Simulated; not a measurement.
# MnPt: what a guessed cell relaxes into

The task: take a trial cell of MnPt to zero force and stress.

Program: an electronic-structure code. Level of theory: DFT PBE, scalar-relativistic, plane waves, PAW. These are calculated values, not measurements.

## Step 1: The structure to begin with

The structure is cubic, space group F-43m (No. 216). The conventional cell has a = 5.269 Å, b = 5.269 Å, c = 5.269 Å, α = 90.00°, β = 90.00°, γ = 90.00°. Mn (site symmetry -43m) has 4 Pt at 2.28 Å in its first shell of neighbours. Around Pt (site symmetry -43m) lie 4 Mn at 2.28 Å.

Structure file:

```
CELL_PARAMETERS angstrom
0.00000 2.63463 2.63463
2.63463 0.00000 2.63463
2.63463 2.63463 0.00000
ATOMIC_POSITIONS crystal
Mn 0.00000 0.00000 0.00000
Pt 0.25000 0.25000 0.25000
```

Recipe of the guess: species swapped into a database cell of MnSe (F-43m, No. 216), with Pt on the Se sites. The dimensions are guesses.

## Step 2: A first look at the guess

Input file input.yaml:

```yaml
crystal:
  lattice:
    - [0.0, 2.63462943, 2.63462943]
    - [2.63462943, 0.0, 2.63462943]
    - [2.63462943, 2.63462943, 0.0]
  atoms:
    - { symbol: Mn, position: [0.0, 0.0, 0.0], spin: 4.0 }
    - { symbol: Pt, position: [0.25, 0.25, 0.25] }
basis:
  ecutwfc: 420
kpoints:
  mp_grid: { grid: [6, 6, 6] }
hamiltonian:
  xc: pbe
scf:
  occupations: { method: gaussian, width: 0.1 }
  lower_state_search: "off"
output:
  forces: true
  stress: true
  eigenvalues: true
  populations: true
magnetization:
  spin_polarized: true
```

Command:

```
dft run input.yaml --threads 1 --pin off --max-ram 2560MiB --backend cpu --events-out ev --progress --plain --runs-dir out
```

Log (excerpt; [...] marks lines left out):

```text
[...]
SCF converged after 13 iterations
Magnetization: 3.0063 μB (18.0032 up, 14.9968 down)
Absolute magnetization: 3.0371 μB (∫|ρ↑−ρ↓|, with the PAW one-centre terms)
Spin contamination: 0.0862 ħ² per cell (⟨S²⟩ above its minimum at these occupations)
Per-site moments (μB) at R_I (Å): [(2.581777702019395, 0.9411831065744725), (0.15068828693678446, 0.9411831065744725)]
Free energy (F): -16419.896369 eV
[...]
E sigma→0 (E₀):  -16419.888955 eV
Entropy (-TS):   -0.014827 eV (-7.414 meV/atom)
Fermi energy:    14.721513 eV
[...]
--- Forces (eV/Å), atoms counted from 1 ---
  atom   1  Mn     0.00000000    -0.00000000    -0.00000000
  atom   2  Pt    -0.00000000     0.00000000     0.00000000
[...]
--- Stress (GPa, compression-positive) ---
       21.463772      -0.000000       0.000000
       -0.000000      21.463772      -0.000000
       -0.000000      -0.000000      21.463772
  P = ⅓ Tr σ = 21.4638 GPa (214.638 kbar)
--- Band table (eV; the first three rows and the last of 32) ---
  k-point 0 ↑: bands = ["-84.2394", "-66.1518", "-38.5297", "-38.5297", "-38.5297", "-34.8976", "-34.8976", "-34.8976", "7.0025", "9.8811", "9.8811", "10.1285", "10.1285", "10.1285", "12.9544", "12.9544", "12.9544", "14.5889", "14.5889", "26.5542", "26.5542", "26.5542", "27.2420"]
[...]
--- Löwdin populations: 2 sites ---
  site symbol       q [e]    m [muB]
     0     Mn     14.6675     2.8283
     1     Pt     18.0424     0.1857
  spilling = 0.008793 (of n_electrons = 33.000000)
```

Wall time 9.2 s (1 thread of Intel Xeon at 2.50GHz (Skylake/Cascade Lake), shared host); peak memory 0.33 GiB.

Per atom:

```csv
atom,moment in the atom's sphere (μB),Löwdin electrons
Mn1,2.58,14.67
Pt2,0.15,18.04
```

The Löwdin counts miss 0.29 of the 33 electrons, which the atomic orbitals do not span, so they are no charges.

The probe gives pressure 21.5 GPa, largest force 0.00 eV/Å, gap on this mesh none (metal). A guess like this is first relaxed loosely on the coarse mesh.

## Step 3: Coarse relaxation

Edit input.yaml of step 2 so:

```diff
@@ -24 +24,6 @@
   spin_polarized: true
+relax:
+  adjacent_minimum: "off"
+  f_tol: 0.04
+  max_steps: 70
+  cell: { stress_tol: 0.4 }
```

Command:

```
dft run input.yaml --threads 1 --pin off --max-ram 2560MiB --backend cpu --events-out ev --progress --plain --runs-dir out
```

Log:

```text
Warning: RAYON_NUM_THREADS=1 ignored (pool sized by the plan → 1); use --threads N
Engine: dft, x86_64-unknown-linux-gnu
Pseudopotentials: kind: paw
Pseudopotential: Mn, paw, valence charge 15, recommended cutoff 420 eV (normal), Mn.paw
Pseudopotential: Pt, paw, valence charge 18, recommended cutoff 420 eV (normal), Pt.paw
Functional definition: PBE
  parameter kappa = 0.804
  parameter beta = 0.06672455060314922
  exchange = pbe_x(kappa = kappa, mu = beta*pi^2/3)
  correlation = pbe_c(beta = beta)
Crystal: 2 atoms, lattice volume = 36.575 Å³
Basis set: ecut = 420 eV, 725 PW (Γ), exchange–correlation on 50×50×50 points (8 copies of the dense FFT grid, shifted against one another)
Bands: 23, of which v1, the nominal top of the filled ones, is band 17 counted from 1 (16 counted from 0)
Symmetry: 24 space group operations
Space group: F-43m (ITA 216), of the structure as read, at distance tolerance 3.3e-5 Å
Magnetic group: BNS 216.74 (UNI 1576), of the structure as read, at distance tolerance 3.3e-5 Å
k-points: 16 of 216 (time reversal used)
Non-local potential: Mn, projectors of the file, l = 0: 3, l = 1: 2, l = 2: 3, l = 3: 1
Non-local potential: Pt, projectors of the file, l = 0: 3, l = 1: 2, l = 2: 2, l = 3: 1
PAW form: soft (Blöchl's): semilocal exchange-correlation on the pseudo side does not see the compensation charge
PAW one-centre angular grid: Mn, 590 points (default); XC on 64 Gauss nodes
PAW one-centre angular grid: Pt, 590 points (default); XC on 64 Gauss nodes
Initial density: superposition of atomic densities (chi_scale 0.1, normalization cell)
Starting moments: Σ|m| = 4 μB on 1 of 2 sites
Initial wavefunctions: pseudopotential atomic-orbital guess
Functional: x = pbe(κ = 0.804, μ = 0.2195149727645171), c = pbe(β = 0.06672455060314922)
SCF iter   1: F=—  HF=-16420.803553 eV  |F-HF|=—  |Δ(HF+E_count)|=         —  Δρ=1.25e-1 (↑4.81e-2 ↓1.25e-1)  dr2=1.01e1  dr2_m=1.27e0  M=2.770 μB ∫|m|=2.809 μB  β_m=0.30  ethr=3.10e-3  ⟨swp⟩=4.9  Hψ=2780  notcnv=0
preconditioner: auto → Kerker (q_TF=auto, 2.682 Å⁻¹)  [metal: Δε(μ)=0.011 eV  Ē_g=8.043 eV  σ=0.100 eV  W_gap=0.06  n_scr=14 (ndim 8)  ℏωp=25.3 eV  f_vac=0.000  D(μ)=3.85/eV (n_scr^D=58)]
spin=Collinear: Kerker preconditioning applied to the charge; magnetization (m = ρ↑ − ρ↓) channel mixes plain (no charge-response kernel on spin).
SCF iter   2: F=—  HF=-16419.870752 eV  |F-HF|=—  |Δ(HF+E_count)|=   9.33e-1  Δρ=6.80e-2 (↑6.80e-2 ↓2.96e-2)  dr2=6.86e-1  dr2_m=6.30e-1  M=3.138 μB ∫|m|=3.187 μB  β_m=0.30  ethr=3.10e-3  ⟨swp⟩=3.3  Hψ=1560  notcnv=0  defer=29
preconditioner: auto → none  [insulator: Δε(μ)=0.097 eV  Ē_g=8.345 eV  σ=0.100 eV  W_gap=0.50  n_scr=14 (ndim 8)  ℏωp=25.3 eV  f_vac=0.000  D(μ)=2.83/eV (n_scr^D=26)  ε∞_Penn≈10.2]
SCF iter   3: F=—  HF=-16419.810013 eV  |F-HF|=—  |Δ(HF+E_count)|=   6.07e-2  Δρ=3.37e-2 (↑2.94e-2 ↓3.37e-2)  dr2=1.32e-1  dr2_m=2.91e-1  M=3.124 μB ∫|m|=3.174 μB  β_m=0.30  ethr=2.08e-3  ⟨swp⟩=2.3  Hψ=1248  notcnv=0  defer=43
SCF iter   4: F=—  HF=-16419.834705 eV  |F-HF|=—  |Δ(HF+E_count)|=   2.47e-2  Δρ=2.37e-2 (↑2.37e-2 ↓2.35e-2)  dr2=2.96e-2  dr2_m=1.73e-1  M=3.099 μB ∫|m|=3.147 μB  β_m=0.30  ethr=4.00e-4  ⟨swp⟩=1.7  Hψ=937  notcnv=0  defer=43
Mixer restart at iter 4: flushing history
spin-set hold released at iteration 4 (the charge has settled, or the pull on large starting moments outlasts its swing): the magnetisation degrees of freedom join the quasi-Newton model from the next iteration; the mixer history was flushed
SCF iter   5: F=—  HF=-16419.856843 eV  |F-HF|=—  |Δ(HF+E_count)|=   2.21e-2  Δρ=2.04e-2 (↑2.04e-2 ↓1.72e-2)  dr2=1.52e-2  dr2_m=1.12e-1  M=3.074 μB ∫|m|=3.119 μB  β_m=0.61  ethr=8.96e-5  ⟨swp⟩=1.5  Hψ=757  notcnv=0  defer=43
SCF iter   6: F=—  HF=-16420.037157 eV  |F-HF|=—  |Δ(HF+E_count)|=   1.80e-1  Δρ=3.47e-2 (↑2.19e-2 ↓3.47e-2)  dr2=1.31e0  dr2_m=1.54e-2  M=2.947 μB ∫|m|=2.980 μB  β_m=0.32  ethr=4.60e-5  ⟨swp⟩=2.5  Hψ=1426  notcnv=0  defer=43  recentre
SCF iter   7: F=—  HF=-16419.894963 eV  |F-HF|=—  |Δ(HF+E_count)|=   1.42e-1  Δρ=4.17e-3 (↑4.17e-3 ↓3.00e-3)  dr2=1.30e-3  dr2_m=4.18e-3  M=3.010 μB ∫|m|=3.045 μB  β_m=0.49  ethr=4.60e-5  ⟨swp⟩=2.0  Hψ=1638  notcnv=0  defer=35
SCF iter   8: F=—  HF=-16419.896207 eV  |F-HF|=—  |Δ(HF+E_count)|=   1.24e-3  Δρ=1.53e-3 (↑4.94e-4 ↓1.53e-3)  dr2=7.22e-4  dr2_m=2.84e-4  M=3.007 μB ∫|m|=3.038 μB  β_m=0.64  ethr=3.94e-6  ⟨swp⟩=1.5  Hψ=844  notcnv=0  defer=32
SCF iter   9: F=—  HF=-16419.896337 eV  |F-HF|=—  |Δ(HF+E_count)|=   1.30e-4  Δρ=5.31e-4 (↑3.25e-4 ↓5.31e-4)  dr2=2.03e-4  dr2_m=1.17e-5  M=3.007 μB ∫|m|=3.037 μB  β_m=0.56  ethr=2.19e-6  ⟨swp⟩=2.3  Hψ=955  notcnv=0  defer=32
SCF iter  10: F=—  HF=-16419.896313 eV  |F-HF|=—  |Δ(HF+E_count)|=   2.44e-5  Δρ=2.76e-4 (↑1.09e-4 ↓2.76e-4)  dr2=3.82e-5  dr2_m=8.96e-6  M=3.006 μB ∫|m|=3.036 μB  β_m=0.59  ethr=6.14e-7  ⟨swp⟩=2.0  Hψ=950  notcnv=0  defer=32
SCF iter  11: F=—  HF=-16419.896369 eV  |F-HF|=—  |Δ(HF+E_count)|=   5.59e-5  Δρ=4.09e-5 (↑4.09e-5 ↓2.77e-5)  dr2=2.93e-7  dr2_m=3.01e-7  M=3.006 μB ∫|m|=3.035 μB  β_m=0.74  ethr=1.16e-7  ⟨swp⟩=2.3  Hψ=928  notcnv=0  defer=32
SCF iter  12: F=—  HF=-16419.896369 eV  |F-HF|=—  |Δ(HF+E_count)|=   3.33e-7  Δρ=2.13e-5 (↑2.13e-5 ↓1.77e-5)  dr2=1.65e-8  dr2_m=1.25e-7  M=3.006 μB ∫|m|=3.035 μB  β_m=0.80  ethr=3.03e-10  ⟨swp⟩=7.5  Hψ=3286  notcnv=0
SCF iter  13: F=-16419.896369 eV  HF=-16419.896369 eV  |F-HF|=2.91e-10  |Δ(HF+E_count)|=   3.53e-8  Δρ=5.40e-6 (↑5.40e-6 ↓4.52e-6)  dr2=1.66e-9  dr2_m=8.00e-9  M=3.006 μB ∫|m|=3.035 μB  ethr=5.00e-11  ⟨swp⟩=3.4  Hψ=1806  notcnv=0
SCF 1 converged in 13 iterations: F = -16419.896369 eV  dr2 = 1.66e-9
relax step   1: F+E_penalty+E_count = -16419.89636898 eV  Δ(F+E_penalty+E_count) = +0.000e0 eV  max|allowed force component| = 5.089e-17 eV/Å  Δτ_max = 0.0000 Å  P = +21.464 GPa  Ω = 36.575 Å³  (13 SCF iters, dr2 threshold 1.00e-7 eV, accepted)
[... 23 lines left out ...]
relax step   2: F+E_penalty+E_count = -16420.26912849 eV  Δ(F+E_penalty+E_count) = -3.728e-1 eV  max|allowed force component| = 4.510e-17 eV/Å  Δτ_max = 0.0000 Å  P = +6.857 GPa  Ω = 41.758 Å³  energy of the carried Pulay correction = -1.850e-3 eV  (12 SCF iters, dr2 threshold 2.00e-7 eV, accepted)
[... 15 lines left out ...]
relax step   3: F+E_penalty+E_count = -16420.36615962 eV  Δ(F+E_penalty+E_count) = -9.703e-2 eV  max|allowed force component| = 6.361e-17 eV/Å  Δτ_max = 0.0000 Å  P = +3.158 GPa  Ω = 44.728 Å³  energy of the carried Pulay correction = -2.805e-3 eV  (9 SCF iters, dr2 threshold 2.00e-7 eV, accepted)
[... 13 lines left out ...]
relax step   4: F+E_penalty+E_count = -16420.37895978 eV  Δ(F+E_penalty+E_count) = -1.280e-2 eV  max|allowed force component| = 4.684e-17 eV/Å  Δτ_max = 0.0000 Å  P = -1.477 GPa  Ω = 47.616 Å³  energy of the carried Pulay correction = -3.669e-3 eV  (8 SCF iters, dr2 threshold 2.00e-7 eV, accepted)
[... 11 lines left out ...]
relax step   5: F+E_penalty+E_count = -16420.38409570 eV  Δ(F+E_penalty+E_count) = -5.136e-3 eV  max|allowed force component| = 5.551e-17 eV/Å  Δτ_max = 0.0000 Å  P = -0.093 GPa  Ω = 46.656 Å³  energy of the carried Pulay correction = -3.388e-3 eV  (7 SCF iters, dr2 threshold 2.00e-7 eV, accepted)
[... 12 lines left out ...]
relax step   6: F+E_penalty+E_count = -16420.39328464 eV  Δ(F+E_penalty+E_count) = -9.189e-3 eV  max|allowed force component| = 5.320e-17 eV/Å  Δτ_max = 0.0000 Å  P = +0.341 GPa  Ω = 46.656 Å³  stress off target by 3.41e-1 GPa  SCF on the basis re-selected at this cell (its energy is not comparable with the rows above)  (7 SCF iters)
basis re-selected at this cell: Δ(F+E_penalty+E_count) = -9.189e-3 eV, ΔP = +0.434 GPa vs the last step (what re-selecting the basis moved, of the pressure what is left beyond the Pulay correction that the steps carried, after the strain that the cell walked since its last selection, with what the two solves' SCF thresholds leave and, on support functions, any second-order correction that the steps lacked; it is no measure of the basis error at this ecutwfc). The dense FFT grid was sized anew with the basis: this SCF ran on 30×30×30 points, the steps before it on 25×25×25, so part of this shift can come from that change (see relax.cell in the input reference). This SCF's stress stands 3.41e-1 GPa from its target on what of the cell is left free (relax.cell.stress_tol is 4.00e-1 GPa) and its largest allowed force component is 5.32e-17 eV/Å (relax.f_tol is 4.00e-2 eV/Å): within both
SCF converged after 7 iterations
Magnetization: 4.4305 μB (18.7153 up, 14.2847 down)
Absolute magnetization: 4.4324 μB (∫|ρ↑−ρ↓|, with the PAW one-centre terms)
Spin contamination: 0.0979 ħ² per cell (⟨S²⟩ above its minimum at these occupations)
Per-site moments (μB) at R_I (Å): [(3.7554856878564506, 1.0207392263987523), (0.2561962297399403, 1.0207392263987523)]
Free energy (F): -16420.393285 eV
Harris-Foulkes:  -16420.393285 eV  (|F-HF|=1.96e-10)
Internal energy: -16420.386496 eV  (E = F + TS)
E sigma→0 (E₀):  -16420.389891 eV
Entropy (-TS):   -0.006788 eV (-3.394 meV/atom)
Fermi energy:    10.377684 eV
--- Per-component energies (eV) ---
  E_band       = -651.791758
  E_kinetic    = 938.711748
  E_local      = -4920.839376  (includes V_loc(G=0)·N_el)
  E_nonlocal   = 450.271534
  E_hartree    = 1959.777249
  E_xc         = -372.031430
  E_vxc        = -443.463376  (∫ρ·V_xc dr)
  E_paw        = -10759.440117  (= ΣΔE_a)
  E_vpaw       = -596.025320  (= ΣTr[D̂ρ^β])
  E_aug_tail   = 0.000200  (compensation charges beyond the density's cutoff)
  E_ewald      = -3716.836305
  E_smearing   = -0.006788  (= −TS)
  E_closure    = 0.000000  (closes the sum)
  Σ components = -16420.393285   (vs F -16420.393285, Δ=0.00e0)
--- Forces (eV/Å), atoms counted from 1 ---
  atom   1  Mn     0.00000000    -0.00000000     0.00000000
  atom   2  Pt    -0.00000000     0.00000000    -0.00000000
  max |Σ_I F_I| component: 2.31e-17 eV/Å
--- Stress (GPa, compression-positive) ---
        0.341043       0.000000       0.000000
        0.000000       0.341043       0.000000
        0.000000       0.000000       0.341043
  P = ⅓ Tr σ = 0.3410 GPa (3.410 kbar)
--- Band table (eV; the first three rows and the last of 32) ---
  k-point 0 ↑: bands = ["-87.2915", "-70.6920", "-41.5747", "-41.5747", "-41.5747", "-39.4275", "-39.4275", "-39.4275", "4.0125", "6.7616", "6.7616", "6.8914", "6.8914", "6.8914", "8.7017", "8.7017", "8.7017", "9.9109", "9.9109", "20.5120", "20.5120", "20.5120", "21.3522"]
  k-point 1 ↑: bands = ["-87.2915", "-70.6921", "-41.5758", "-41.5758", "-41.5748", "-39.4284", "-39.4264", "-39.4264", "4.4165", "6.6213", "6.6213", "6.8910", "7.1321", "7.1321", "8.5483", "8.6820", "8.6820", "9.9103", "9.9103", "16.7278", "19.3961", "19.3961", "20.7490"]
  k-point 2 ↑: bands = ["-87.2914", "-70.6922", "-41.5780", "-41.5780", "-41.5750", "-39.4301", "-39.4242", "-39.4242", "5.3990", "6.6560", "6.6560", "6.9192", "7.1838", "7.1838", "8.4375", "8.8248", "8.8248", "9.8637", "9.8637", "12.9916", "18.1299", "18.1299", "20.2022"]
  k-point 15 ↓: bands = ["-87.1225", "-66.4871", "-41.3762", "-41.3755", "-41.3691", "-35.3190", "-35.3094", "-35.3088", "7.1725", "7.2488", "7.6171", "8.0325", "8.3634", "8.5277", "10.3974", "11.5846", "12.7492", "12.8386", "13.0881", "13.4898", "13.9299", "14.0901", "21.1846"]
--- Relaxed structure (5 steps of the walk, 5 accepted, 1 SCFs on fresh bases) ---
  F+E_penalty+E_count = -16420.39328464 eV   max|allowed force component| = 5.320e-17 eV/Å   (the final SCF, on the basis selected at the relaxed cell)
  cell:  # Å, volume = 46.6563 Å³
    - [-1.2228892878949416e-33, 2.857328810345357, 2.857328810345357]
    - [2.857328810345357, -6.1144464394747095e-34, 2.857328810345357]
    - [2.857328810345357, 2.857328810345357, -8.6621324559225e-34]
  atoms:
    - { symbol: Mn, position: [-5.5434622336760815e-34, 1.0173166956306654e-33, 2.9849412027486587e-34] }
    - { symbol: Pt, position: [0.25000000000000006, 0.25000000000000006, 0.25000000000000006] }
--- Löwdin populations: 2 sites ---
  site symbol       q [e]    m [muB]
     0     Mn     14.3591     4.1273
     1     Pt     18.4275     0.2558
  spilling = 0.006468 (of n_electrons = 33.000000)
```

Wall time 57 s (1 thread of Intel Xeon at 2.50GHz (Skylake/Cascade Lake), shared host); peak memory 0.37 GiB.

Relaxation path:

| step | E - E(step 1) (eV/cell) | largest force component (eV/Å) | pressure (GPa) | volume (Å³) |
| --- | --- | --- | --- | --- |
| 1 | 0.0000 | 0.0000 | 21.46 | 36.58 |
| 2 | -0.3728 | 0.0000 | 6.86 | 41.76 |
| 3 | -0.4698 | 0.0000 | 3.16 | 44.73 |
| 4 | -0.4826 | 0.0000 | -1.48 | 47.62 |
| 5 | -0.4877 | 0.0000 | -0.09 | 46.66 |
| 6 | -0.4969 | 0.0000 | 0.34 | 46.66 |

Step 1 is the start. Step 6 repeats the geometry before it on a plane-wave basis chosen anew for that cell, so its energy need not be comparable with the rows above.

Lengths and angles in the start's conventional setting:

|  | before | after | change |
| --- | --- | --- | --- |
| a (Å) | 5.269 | 5.715 | +8.5 % |
| b (Å) | 5.269 | 5.715 | +8.5 % |
| c (Å) | 5.269 | 5.715 | +8.5 % |
| volume (Å³/atom) | 18.29 | 23.33 | +27.6 % |
| shortest distance (Å) | 2.282 | 2.475 | +8.5 % |
| space group (0.01 Å) | F-43m | F-43m | same |

Forces and stress were held to the start's 24 operations: a distortion of lower symmetry was not tested.

Site by site:

```csv
atom,moment in the atom's sphere (μB),Löwdin electrons
Mn1,3.76,14.36
Pt2,0.26,18.43
```

The Löwdin counts miss 0.21 of the 33 electrons, which the atomic orbitals do not span, so they are no charges.

(Part 1 of 3 ends here.)
